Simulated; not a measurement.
# ZrH: biaxial against axial strain, part 3 of 3

This session takes ZrH and sets out to strain the cell in the xy plane and along z independently.

DFT PBEsol, scalar-relativistic, plane waves, PAW.

**21. p = 0.040, q = 0.080**

input.yaml

```yaml
crystal:
  lattice:
    - [3.3725033664, 0.0, 0.0]
    - [0.0, 3.3725033664, 0.0]
    - [0.0, 0.0, 5.34384]
  atoms:
    - { symbol: Zr, position: [0.0, 0.5, 0.0] }
    - { symbol: Zr, position: [0.5, 0.0, 0.5] }
    - { symbol: H, position: [0.0, 0.0, 0.75] }
    - { symbol: H, position: [0.0, 0.0, 0.25] }
basis:
  ecutwfc: 420
kpoints:
  mp_grid: { grid: [14, 14, 10] }
hamiltonian:
  xc: pbesol
scf:
  occupations: { method: gaussian, width: 0.15 }
output:
  forces: true
  stress: true
  eigenvalues: true
```

Started as:

```sh
> dft run input.yaml --threads 1 --pin off --max-ram 2560MiB --backend cpu --events-out ev --progress --plain --runs-dir out
```

Log (excerpt; [...] marks lines left out):

```text
[...]
SCF converged after 6 iterations
Free energy (F): -8289.919893 eV
[...]
E sigma→0 (E₀):  -8289.906519 eV
Entropy (-TS):   -0.026748 eV (-6.687 meV/atom)
Fermi energy:    10.465795 eV
[...]
--- Forces (eV/Å), atoms counted from 1 ---
  atom   1  Zr     0.00000000    -0.00000000     0.00000000
  atom   2  Zr     0.00000000    -0.00000000     0.00000000
  atom   3  H      0.00000000     0.00000000    -0.00000000
[...]
--- Stress (GPa, compression-positive) ---
      -14.871273       0.000000       0.000000
        0.000000     -14.871273       0.000000
        0.000000       0.000000     -17.408320
  P = ⅓ Tr σ = -15.7170 GPa (-157.170 kbar)
--- Band table (eV; the first three rows and the last of 216) ---
  k-point 0: bands = ["-38.7146", "-38.6671", "-16.9146", "-16.6082", "-16.6082", "-16.5261", "-16.4738", "-16.4738", "2.6642", "6.8168", "7.9048", "8.1100", "10.4103", "11.2218", "11.2218", "12.1318", "13.4511"]
[...]
```

Wall time 9.3 s (1 thread of Arm Neoverse V1, shared host); peak memory 0.45 GiB.

**22. p = 0.080, q = -0.040**

Edit input.yaml of step 21 so:

```diff
@@ -2,5 +2,5 @@
   lattice:
-    - [3.3725033664, 0.0, 0.0]
-    - [0.0, 3.3725033664, 0.0]
-    - [0.0, 0.0, 5.34384]
+    - [3.5022150344, 0.0, 0.0]
+    - [0.0, 3.5022150344, 0.0]
+    - [0.0, 0.0, 4.75008]
   atoms:
```

Started as:

```sh
> dft run input.yaml --threads 1 --pin off --max-ram 2560MiB --backend cpu --events-out ev --progress --plain --runs-dir out
```

Log (excerpt; [...] marks lines left out):

```text
[...]
SCF converged after 6 iterations
Free energy (F): -8290.077372 eV
[...]
E sigma→0 (E₀):  -8290.059461 eV
Entropy (-TS):   -0.035822 eV (-8.955 meV/atom)
Fermi energy:    11.158619 eV
[...]
--- Forces (eV/Å), atoms counted from 1 ---
  atom   1  Zr     0.00000000     0.00000000     0.00000000
  atom   2  Zr     0.00000000     0.00000000     0.00000000
  atom   3  H      0.00000000     0.00000000     0.00000000
[...]
--- Stress (GPa, compression-positive) ---
      -13.651744       0.000000       0.000000
        0.000000     -13.651744       0.000000
        0.000000       0.000000     -10.088789
  P = ⅓ Tr σ = -12.4641 GPa (-124.641 kbar)
--- Band table (eV; the first three rows and the last of 216) ---
  k-point 0: bands = ["-38.0544", "-37.9717", "-16.2871", "-16.0682", "-16.0682", "-15.7997", "-15.7979", "-15.7979", "2.8311", "8.0619", "8.2960", "8.4775", "11.3496", "11.3496", "11.6964", "13.3215", "13.7839"]
[...]
```

Wall time 8.9 s (1 thread of Arm Neoverse V1, shared host); peak memory 0.44 GiB.

**23. At p = 0.080, q = 0.040**

Edit input.yaml of step 22 so:

```diff
@@ -4,3 +4,3 @@
     - [0.0, 3.5022150344, 0.0]
-    - [0.0, 0.0, 4.75008]
+    - [0.0, 0.0, 5.14592]
   atoms:
```

Started as:

```sh
> dft run input.yaml --threads 1 --pin off --max-ram 2560MiB --backend cpu --events-out ev --progress --plain --runs-dir out
```

Log (excerpt; [...] marks lines left out):

```text
[...]
SCF converged after 6 iterations
Free energy (F): -8289.682044 eV
[...]
E sigma→0 (E₀):  -8289.667461 eV
Entropy (-TS):   -0.029166 eV (-7.291 meV/atom)
Fermi energy:    10.067923 eV
[...]
--- Forces (eV/Å), atoms counted from 1 ---
  atom   1  Zr     0.00000000     0.00000000     0.00000000
  atom   2  Zr     0.00000000     0.00000000     0.00000000
  atom   3  H      0.00000000     0.00000000    -0.00000000
[...]
--- Stress (GPa, compression-positive) ---
      -17.979567       0.000000       0.000000
        0.000000     -17.979567       0.000000
        0.000000       0.000000     -16.249441
  P = ⅓ Tr σ = -17.4029 GPa (-174.029 kbar)
--- Band table (eV; the first three rows and the last of 216) ---
  k-point 0: bands = ["-39.3168", "-39.2686", "-17.4675", "-17.2693", "-17.2693", "-17.1101", "-17.1019", "-17.1019", "2.2264", "6.6241", "7.5877", "7.5926", "10.2420", "10.4667", "10.4667", "12.0672", "12.4444"]
[...]
```

Run time: 9.6 s. Hardware: 1 thread of Arm Neoverse V1, shared host; peak memory 0.45 GiB.

**24. p = -0.040, q = -0.040**

Edit input.yaml of step 23 so:

```diff
@@ -2,5 +2,5 @@
   lattice:
-    - [3.5022150344, 0.0, 0.0]
-    - [0.0, 3.5022150344, 0.0]
-    - [0.0, 0.0, 5.14592]
+    - [3.1130800306, 0.0, 0.0]
+    - [0.0, 3.1130800306, 0.0]
+    - [0.0, 0.0, 4.75008]
   atoms:
```

Started as:

```sh
> dft run input.yaml --threads 1 --pin off --max-ram 2560MiB --backend cpu --events-out ev --progress --plain --runs-dir out
```

Log (excerpt; [...] marks lines left out):

```text
Warning: RAYON_NUM_THREADS=1 ignored (pool sized by the plan → 1); use --threads N
[...]
[... 4 set-up lines as earlier in the session ...]
[...]
Crystal: 4 atoms, lattice volume = 46.034 Å³
[...]
  atom   4  H      0.00000000     0.00000000     0.00000000
[...]
--- Stress (GPa, compression-positive) ---
       13.691458       0.000000       0.000000
        0.000000      13.691458       0.000000
        0.000000       0.000000      17.384856
  P = ⅓ Tr σ = 14.9226 GPa (149.226 kbar)
--- Band table (eV; the first three rows and the last of 216) ---
  k-point 0: bands = ["-33.9309", "-33.7452", "-12.5621", "-11.7841", "-11.7841", "-11.4957", "-11.4522", "-11.4522", "5.6484", "11.1620", "11.3370", "11.3499", "14.6030", "15.3005", "15.3005", "17.2109", "18.4558"]
[...]
```

Wall time 7.8 s (1 thread of Arm Neoverse V1, shared host); peak memory 0.41 GiB.

**25. Point p = -0.040, q = 0.040**

Edit input.yaml of step 24 so:

```diff
@@ -4,3 +4,3 @@
     - [0.0, 3.1130800306, 0.0]
-    - [0.0, 0.0, 4.75008]
+    - [0.0, 0.0, 5.14592]
   atoms:
```

Started as:

```sh
> dft run input.yaml --threads 1 --pin off --max-ram 2560MiB --backend cpu --events-out ev --progress --plain --runs-dir out
```

Log (excerpt; [...] marks lines left out):

```text
Warning: RAYON_NUM_THREADS=1 ignored (pool sized by the plan → 1); use --threads N
[...]
[... 4 set-up lines as earlier in the session ...]
[...]
Crystal: 4 atoms, lattice volume = 49.870 Å³
[...]
  atom   4  H      0.00000000     0.00000000     0.00000000
[...]
--- Stress (GPa, compression-positive) ---
        3.365307       0.000000       0.000000
        0.000000       3.365307      -0.000000
        0.000000      -0.000000      -1.383243
  P = ⅓ Tr σ = 1.7825 GPa (17.825 kbar)
--- Band table (eV; the first three rows and the last of 216) ---
  k-point 0: bands = ["-35.3819", "-35.2760", "-13.8599", "-13.1684", "-13.1684", "-13.0959", "-12.9682", "-12.9682", "4.7802", "9.5900", "10.1463", "10.4814", "12.9527", "14.3677", "14.3677", "14.9402", "17.3791"]
[...]
```

Run time: 11 s. Hardware: 1 thread of Arm Neoverse V1, shared host; peak memory 0.42 GiB.

**26. p = 0.040, q = -0.040**

Edit input.yaml of step 25 so:

```diff
@@ -2,5 +2,5 @@
   lattice:
-    - [3.1130800306, 0.0, 0.0]
-    - [0.0, 3.1130800306, 0.0]
-    - [0.0, 0.0, 5.14592]
+    - [3.3725033664, 0.0, 0.0]
+    - [0.0, 3.3725033664, 0.0]
+    - [0.0, 0.0, 4.75008]
   atoms:
```

Started as:

```sh
> dft run input.yaml --threads 1 --pin off --max-ram 2560MiB --backend cpu --events-out ev --progress --plain --runs-dir out
```

Log (excerpt; [...] marks lines left out):

```text
Warning: RAYON_NUM_THREADS=1 ignored (pool sized by the plan → 1); use --threads N
[...]
[... 4 set-up lines as earlier in the session ...]
[...]
Crystal: 4 atoms, lattice volume = 54.026 Å³
[...]
  atom   4  H      0.00000000     0.00000000     0.00000000
[...]
--- Stress (GPa, compression-positive) ---
       -7.487692       0.000000       0.000000
        0.000000      -7.487692       0.000000
        0.000000       0.000000      -3.311737
  P = ⅓ Tr σ = -6.0957 GPa (-60.957 kbar)
--- Band table (eV; the first three rows and the last of 216) ---
  k-point 0: bands = ["-36.8009", "-36.6922", "-15.1354", "-14.7889", "-14.7889", "-14.5025", "-14.5025", "-14.5006", "3.6350", "8.9881", "9.1979", "9.2602", "12.5057", "12.5057", "12.5833", "14.8247", "14.8970"]
[...]
```

Wall time 8.4 s (1 thread of Arm Neoverse V1, shared host); peak memory 0.43 GiB.

**27. At p = 0.040, q = 0.040**

Edit input.yaml of step 26 so:

```diff
@@ -4,3 +4,3 @@
     - [0.0, 3.3725033664, 0.0]
-    - [0.0, 0.0, 4.75008]
+    - [0.0, 0.0, 5.14592]
   atoms:
@@ -22 +22,5 @@
   eigenvalues: true
+  write_density: true
+  write_potential: true
+  elf: true
+  volumetric_format: npy
```

Started as:

```sh
> dft run input.yaml --threads 1 --pin off --max-ram 2560MiB --backend cpu --events-out ev --progress --plain --runs-dir out
```

Log:

```text
[... 30 lines left out ...]
SCF 1 converged in 6 iterations: F = -8290.134310 eV  dr2 = 8.00e-9
SCF converged after 6 iterations
Free energy (F): -8290.134310 eV
Harris-Foulkes:  -8290.134310 eV  (|F-HF|=4.86e-10)
Internal energy: -8290.108696 eV  (E = F + TS)
E sigma→0 (E₀):  -8290.121503 eV
Entropy (-TS):   -0.025614 eV (-6.403 meV/atom)
Fermi energy:    11.013121 eV
--- Per-component energies (eV) ---
  E_band       = -265.226387
  E_kinetic    = 685.839074
  E_local      = -1430.268683  (includes V_loc(G=0)·N_el)
  E_nonlocal   = 164.466243
  E_hartree    = 439.521977
  E_xc         = -336.390750
  E_vxc        = -400.793684  (∫ρ·V_xc dr)
  E_paw        = -5800.451092  (= ΣΔE_a)
  E_vpaw       = -163.512268  (= ΣTr[D̂ρ^β])
  E_aug_tail   = -0.002272  (compensation charges beyond the density's cutoff)
  E_ewald      = -2013.154635
  E_core_change = 0.331441  (= ΣΔE_core)
  E_smearing   = -0.025614  (= −TS)
  E_closure    = 0.000000  (closes the sum)
  Σ components = -8290.134310   (vs F -8290.134310, Δ=0.00e0)
--- Forces (eV/Å), atoms counted from 1 ---
  atom   1  Zr     0.00000000     0.00000000     0.00000000
  atom   2  Zr     0.00000000    -0.00000000    -0.00000000
  atom   3  H     -0.00000000     0.00000000    -0.00000000
  atom   4  H      0.00000000     0.00000000     0.00000000
  max |Σ_I F_I| component: 6.33e-29 eV/Å
--- Stress (GPa, compression-positive) ---
      -13.250276       0.000000       0.000000
        0.000000     -13.250276      -0.000000
        0.000000      -0.000000     -13.003812
  P = ⅓ Tr σ = -13.1681 GPa (-131.681 kbar)
--- Band table (eV; the first three rows and the last of 216) ---
  k-point 0: bands = ["-38.1228", "-38.0599", "-16.3595", "-16.0433", "-16.0433", "-15.8980", "-15.8715", "-15.8715", "2.9627", "7.4699", "8.3370", "8.4455", "11.0669", "11.6088", "11.6088", "12.9973", "13.8912"]
  k-point 1: bands = ["-38.1212", "-38.0615", "-16.3489", "-16.0408", "-16.0408", "-15.9100", "-15.8741", "-15.8741", "3.0321", "7.1273", "8.4946", "8.6177", "11.0364", "11.6560", "11.6560", "12.8862", "13.9128"]
  k-point 2: bands = ["-38.1168", "-38.0659", "-16.3178", "-16.0339", "-16.0339", "-15.9446", "-15.8812", "-15.8812", "3.2374", "6.5097", "8.6395", "9.0680", "10.9251", "11.7961", "11.7961", "12.5737", "13.9761"]
  k-point 215: bands = ["-38.0404", "-38.0404", "-16.3418", "-16.3418", "-16.1689", "-16.1689", "-16.0466", "-16.0466", "5.8362", "5.8362", "9.3272", "9.3272", "10.7247", "10.7247", "12.4117", "12.4117", "15.3680"]
```

It took 13 s on 1 thread of Arm Neoverse V1, shared host; peak memory 0.43 GiB.

Density in a lattice plane of the grid's cell (edges 3.37 and 5.15 Å, at 0.000 of the third edge), which holds Zr and H.

Ten even steps from '0' (0.09 e/Å³) to '9' (3.92 e/Å³):
```
0000000000000000
0000000000000000
1000000000000000
2210000000000012
4210000000000012
2210000010000012
1000012343210000
0000136888631000
0000259999952000
0001379878973100
0000259999952000
0000136888631000
1000012343210000
2210000010000012
4210000000000012
2210000000000012
1000000000000000
0000000000000000
0000000000000000
0000000000000000
```
Columns run along the first of these edges and rows up along the second, over one cell in 16 and 20 even steps from the bottom left corner. Atoms in the plane (fractional): Zr at (0.50, 0.50), H at (0.00, 0.75), H at (0.00, 0.25).

ELF in the same plane.

Values, 12 rows by 8 columns:
```
0.51 0.43 0.36 0.43 0.50 0.43 0.36 0.43
0.97 0.88 0.51 0.32 0.32 0.32 0.51 0.88
1.00 0.97 0.43 0.13 0.14 0.13 0.43 0.97
0.97 0.75 0.15 0.39 0.61 0.39 0.15 0.75
0.51 0.21 0.41 0.78 0.70 0.78 0.41 0.21
0.22 0.15 0.67 0.66 0.03 0.66 0.67 0.15
0.51 0.21 0.41 0.78 0.70 0.78 0.41 0.21
0.97 0.75 0.15 0.39 0.61 0.39 0.15 0.75
1.00 0.97 0.43 0.13 0.14 0.13 0.43 0.97
0.97 0.88 0.51 0.32 0.32 0.32 0.51 0.88
0.51 0.43 0.36 0.43 0.50 0.43 0.36 0.43
0.22 0.23 0.29 0.45 0.55 0.45 0.29 0.23
```
Columns run along the first of these edges and rows up along the second, over one cell in 8 and 12 even steps from the bottom left corner. Atoms in the plane (fractional): Zr at (0.50, 0.50), H at (0.00, 0.75), H at (0.00, 0.25).

Both are smooth fields of the valence electrons: close to the nuclei they are not physical.

Outside the cores ELF peaks at 1.00 at H; 0.71 between the atoms, 2.0 Å from Zr.

**28. All points together**

Energy above the undisturbed cell in meV/atom; points alike by symmetry are filled in, and a dash was not computed:

```csv
p \ q,-0.080,-0.040,0.000,0.040,0.080
-0.080,287.3,176.9,104.1,64.9,54.9
-0.040,117.6,50.1,13.2,4.5,20.2
0.000,36.3,6.8,0.0,16.2,52.8
0.040,23.9,28.3,48.1,85.2,138.8
0.080,66.3,99.4,143.0,198.3,266.0
```

Pressure in GPa:

```csv
p \ q,-0.080,-0.040,0.000,0.040,0.080
-0.080,42.6,31.3,21.8,13.8,7.3
-0.040,23.4,14.9,7.8,1.8,-3.1
0.000,9.0,2.8,-2.6,-7.0,-10.5
0.040,-1.6,-6.1,-10.0,-13.2,-15.7
0.080,-9.3,-12.5,-15.2,-17.4,-19.2
```

**29. Results**

The summary covers parts 1 to 3.

| quantity | value |
| --- | --- |
| highest point | 287.3 meV/atom at (p, q) = (-0.080, -0.080) |
| lowest point away from the origin | 4.5 meV/atom at (-0.040, 0.040) |

In words: No computed point lies below the origin. At |p| = |q| = 0.080, points where p and q have the same sign cost 276.6 meV/atom on average, those of opposite sign 60.6: stretching in the plane is cheaper with a contraction along z.
